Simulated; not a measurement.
## Molecular dynamics of K₄Ba₄Li₃Zn₄F₂₄, charge -1

input.yaml

```yaml
accuracy: low
crystal:
  lattice:
    - [8.212172, 0.0, 0.0]
    - [0.0, 8.212172, 0.0]
    - [0.0, 0.0, 8.212172]
  atoms:
    - { symbol: K, position: [0.02200654, 0.01356492, 0.01136299] }
    - { symbol: Ba, position: [0.53433328, 0.55455383, 0.53068163] }
    - { symbol: Zn, position: [0.22418381, 0.24227242, 0.26554522] }
    - { symbol: F, position: [-0.0074222, 0.31900816, 0.20150697] }
    - { symbol: F, position: [0.2667452, -0.01444828, 0.27104531] }
    - { symbol: F, position: [0.22925247, 0.26653071, -0.00441971] }
    - { symbol: F, position: [0.27693721, 0.48455068, 0.29170266] }
    - { symbol: F, position: [0.24162004, 0.18772385, 0.5301152] }
    - { symbol: F, position: [0.4790679, 0.19398517, 0.19985927] }
    - { symbol: K, position: [0.44094383, 0.50928188, 0.00844383] }
    - { symbol: Ba, position: [-0.00781741, -0.0391075, 0.50289767] }
    - { symbol: Li, position: [0.23049787, 0.2487922, 0.73677137] }
    - { symbol: Zn, position: [0.74840466, 0.74906627, 0.2599438] }
    - { symbol: F, position: [0.51441496, 0.79511763, 0.27005656] }
    - { symbol: F, position: [0.70498273, 0.50900015, 0.28102781] }
    - { symbol: F, position: [0.74608834, 0.72808957, 0.00358243] }
    - { symbol: F, position: [0.81018623, 0.96814402, 0.23022822] }
    - { symbol: F, position: [0.74477542, 0.78648245, 0.48317881] }
    - { symbol: F, position: [1.01447987, 0.72154912, 0.265745] }
    - { symbol: K, position: [0.50994501, 0.03138051, 0.5024156] }
    - { symbol: Ba, position: [-0.02042173, 0.48860874, -0.01919083] }
    - { symbol: Li, position: [0.25057759, 0.75693288, 0.27635968] }
    - { symbol: Zn, position: [0.77338468, 0.26297438, 0.73545157] }
    - { symbol: F, position: [0.54200701, 0.31250631, 0.72319506] }
    - { symbol: F, position: [0.71411232, 0.03258044, 0.7523266] }
    - { symbol: F, position: [0.76503293, 0.1951346, 0.43140581] }
    - { symbol: F, position: [0.82230988, 0.49743404, 0.71191833] }
    - { symbol: F, position: [0.72738048, 0.29573168, 0.98450375] }
    - { symbol: F, position: [1.00459538, 0.23212997, 0.76564857] }
    - { symbol: K, position: [0.00565207, 0.50269624, 0.4431641] }
    - { symbol: Ba, position: [0.52664799, -0.01539973, 0.00329559] }
    - { symbol: Li, position: [0.69678884, 0.28813279, 0.24320588] }
    - { symbol: Zn, position: [0.21846857, 0.73475957, 0.74776952] }
    - { symbol: F, position: [0.00026842, 0.7786618, 0.73525375] }
    - { symbol: F, position: [0.21473266, 0.49481056, 0.70032032] }
    - { symbol: F, position: [0.21882662, 0.74075221, 0.51001281] }
    - { symbol: F, position: [0.23612068, 0.99658614, 0.81393767] }
    - { symbol: F, position: [0.22894816, 0.69878495, 1.00176632] }
    - { symbol: F, position: [0.46073366, 0.76559356, 0.75720041] }
total_charge: -1
basis:
  ecutwfc: 420.0
kpoints:
  mp_grid: { grid: [1, 1, 1] }
hamiltonian:
  xc: pbe
scf:
  occupations: { method: fermi_dirac, width: 0.05 }
  lower_state_search: "off"
md:
  timestep: 1
  n_steps: 400
  ensemble: nvt_langevin
  temperature: 1920.0
  initial_velocities: maxwell_boltzmann
  seed: 998828
  friction: 0.05
```

Run as:

```bash
$ dft run input.yaml --threads 2 --pin off --max-ram 5120MiB --backend cpu --events-out ev --progress --plain --runs-dir out
```

It goes on from the last frame of an earlier run, with new velocities.

Output, in part (step lines):

```
md step     0: t =     0.00 fs  T =  1870.8 K  F+E_penalty+E_count = -63279.70552082 eV  E_kin = 9.430810 eV  (10 SCF iters)
md step     1: t =     1.00 fs  T =  1909.3 K  F+E_penalty+E_count = -63279.70402611 eV  E_kin = 9.624959 eV  (9 SCF iters)
md step     2: t =     2.00 fs  T =  1798.4 K  F+E_penalty+E_count = -63279.70238269 eV  E_kin = 9.065738 eV  (9 SCF iters)
md step     3: t =     3.00 fs  T =  1751.8 K  F+E_penalty+E_count = -63279.69064209 eV  E_kin = 8.831131 eV  (9 SCF iters)
md step     4: t =     4.00 fs  T =  1792.2 K  F+E_penalty+E_count = -63279.67623879 eV  E_kin = 9.034688 eV  (9 SCF iters)
md step     5: t =     5.00 fs  T =  1905.4 K  F+E_penalty+E_count = -63279.65308235 eV  E_kin = 9.605580 eV  (7 SCF iters)
md step     6: t =     6.00 fs  T =  1881.3 K  F+E_penalty+E_count = -63279.60185175 eV  E_kin = 9.483988 eV  (7 SCF iters)
md step     7: t =     7.00 fs  T =  1817.2 K  F+E_penalty+E_count = -63279.50493740 eV  E_kin = 9.161009 eV  (7 SCF iters)
[... lines left out ...]
```

The steps, from the saved trajectory:

| time (fs) | T (K) | potential energy less start (eV) |
| --- | --- | --- |
| 0 | 1871 | 0.000 |
| 13 | 1758 | 1.174 |
| 26 | 1793 | 2.453 |
| 39 | 1509 | 3.206 |
| 52 | 2058 | 3.200 |
| 65 | 1496 | 3.819 |
| 78 | 2000 | 3.837 |
| 91 | 1373 | 5.006 |
| 104 | 1652 | 4.491 |
| 117 | 1893 | 3.662 |
| 130 | 1581 | 3.016 |
| 143 | 1991 | 3.679 |
| 156 | 1963 | 3.627 |
| 169 | 1668 | 5.414 |
| 182 | 2120 | 4.910 |
| 195 | 2138 | 3.076 |
| 208 | 2087 | 3.773 |
| 221 | 1758 | 4.553 |
| 234 | 1561 | 5.960 |
| 247 | 1719 | 4.491 |
| 260 | 2535 | 3.069 |
| 273 | 1936 | 4.667 |
| 286 | 1988 | 4.694 |
| 299 | 1735 | 5.921 |
| 312 | 2294 | 4.341 |
| 325 | 1964 | 3.214 |
| 338 | 1935 | 2.096 |
| 351 | 1587 | 2.397 |
| 364 | 1510 | 4.316 |
| 377 | 1803 | 4.886 |
| 390 | 1741 | 4.773 |

All steps were run. A run of 0.4 ps of so small a system gives no equilibrium averages. Limits of this set-up: coarse k mesh, no spin, though dangling bonds at a vacancy may carry it, a small cell, in which the defect meets its images, low accuracy level, charged cell in a uniform background, uncorrected.

Mean squared displacements from the first frame to the last, about the centre of mass: K 0.36 Å², Ba 0.17 Å², Zn 0.12 Å², F 0.39 Å², Li 0.30 Å².

Last frame:

```xyz
39
Lattice="8.2122 0.0000 0.0000 0.0000 8.2122 0.0000 0.0000 0.0000 8.2122" Properties=species:S:1:pos:R:3
K 0.086 0.169 0.188
Ba 4.112 4.174 3.946
Zn 2.187 1.727 1.894
F 0.093 2.115 1.737
F 2.267 -0.179 1.823
F 2.264 1.786 0.012
F 2.098 3.896 2.078
F 2.563 1.428 3.724
F 4.509 2.284 2.299
K 4.566 4.146 0.125
Ba 0.313 -0.490 4.259
Li 2.482 1.990 5.816
Zn 6.371 6.080 2.242
F 4.243 6.148 1.977
F 6.590 4.047 2.658
F 6.374 5.407 0.355
F 5.924 8.058 2.413
F 6.445 5.901 4.346
F 8.386 6.217 2.319
K 4.229 -0.114 4.728
Ba -0.008 3.573 -0.147
Li 2.133 6.229 2.080
Zn 6.470 2.417 6.173
F 4.154 2.611 6.092
F 5.880 0.390 6.163
F 7.087 1.652 3.974
F 6.354 4.245 6.258
F 6.489 1.903 8.052
F 8.289 1.737 6.392
K 0.244 3.578 4.041
Ba 4.467 -0.546 -0.284
Li 6.598 2.056 2.166
Zn 2.059 5.921 6.444
F -0.175 6.178 6.483
F 1.794 3.527 6.098
F 2.423 6.393 4.278
F 2.242 8.268 6.277
F 2.204 6.254 8.227
F 3.832 5.453 6.338
```

Time of the run: 23 min on 2 threads of AMD EPYC 7B13 (Zen 3), with other jobs on the host, peak memory 0.83 GiB.
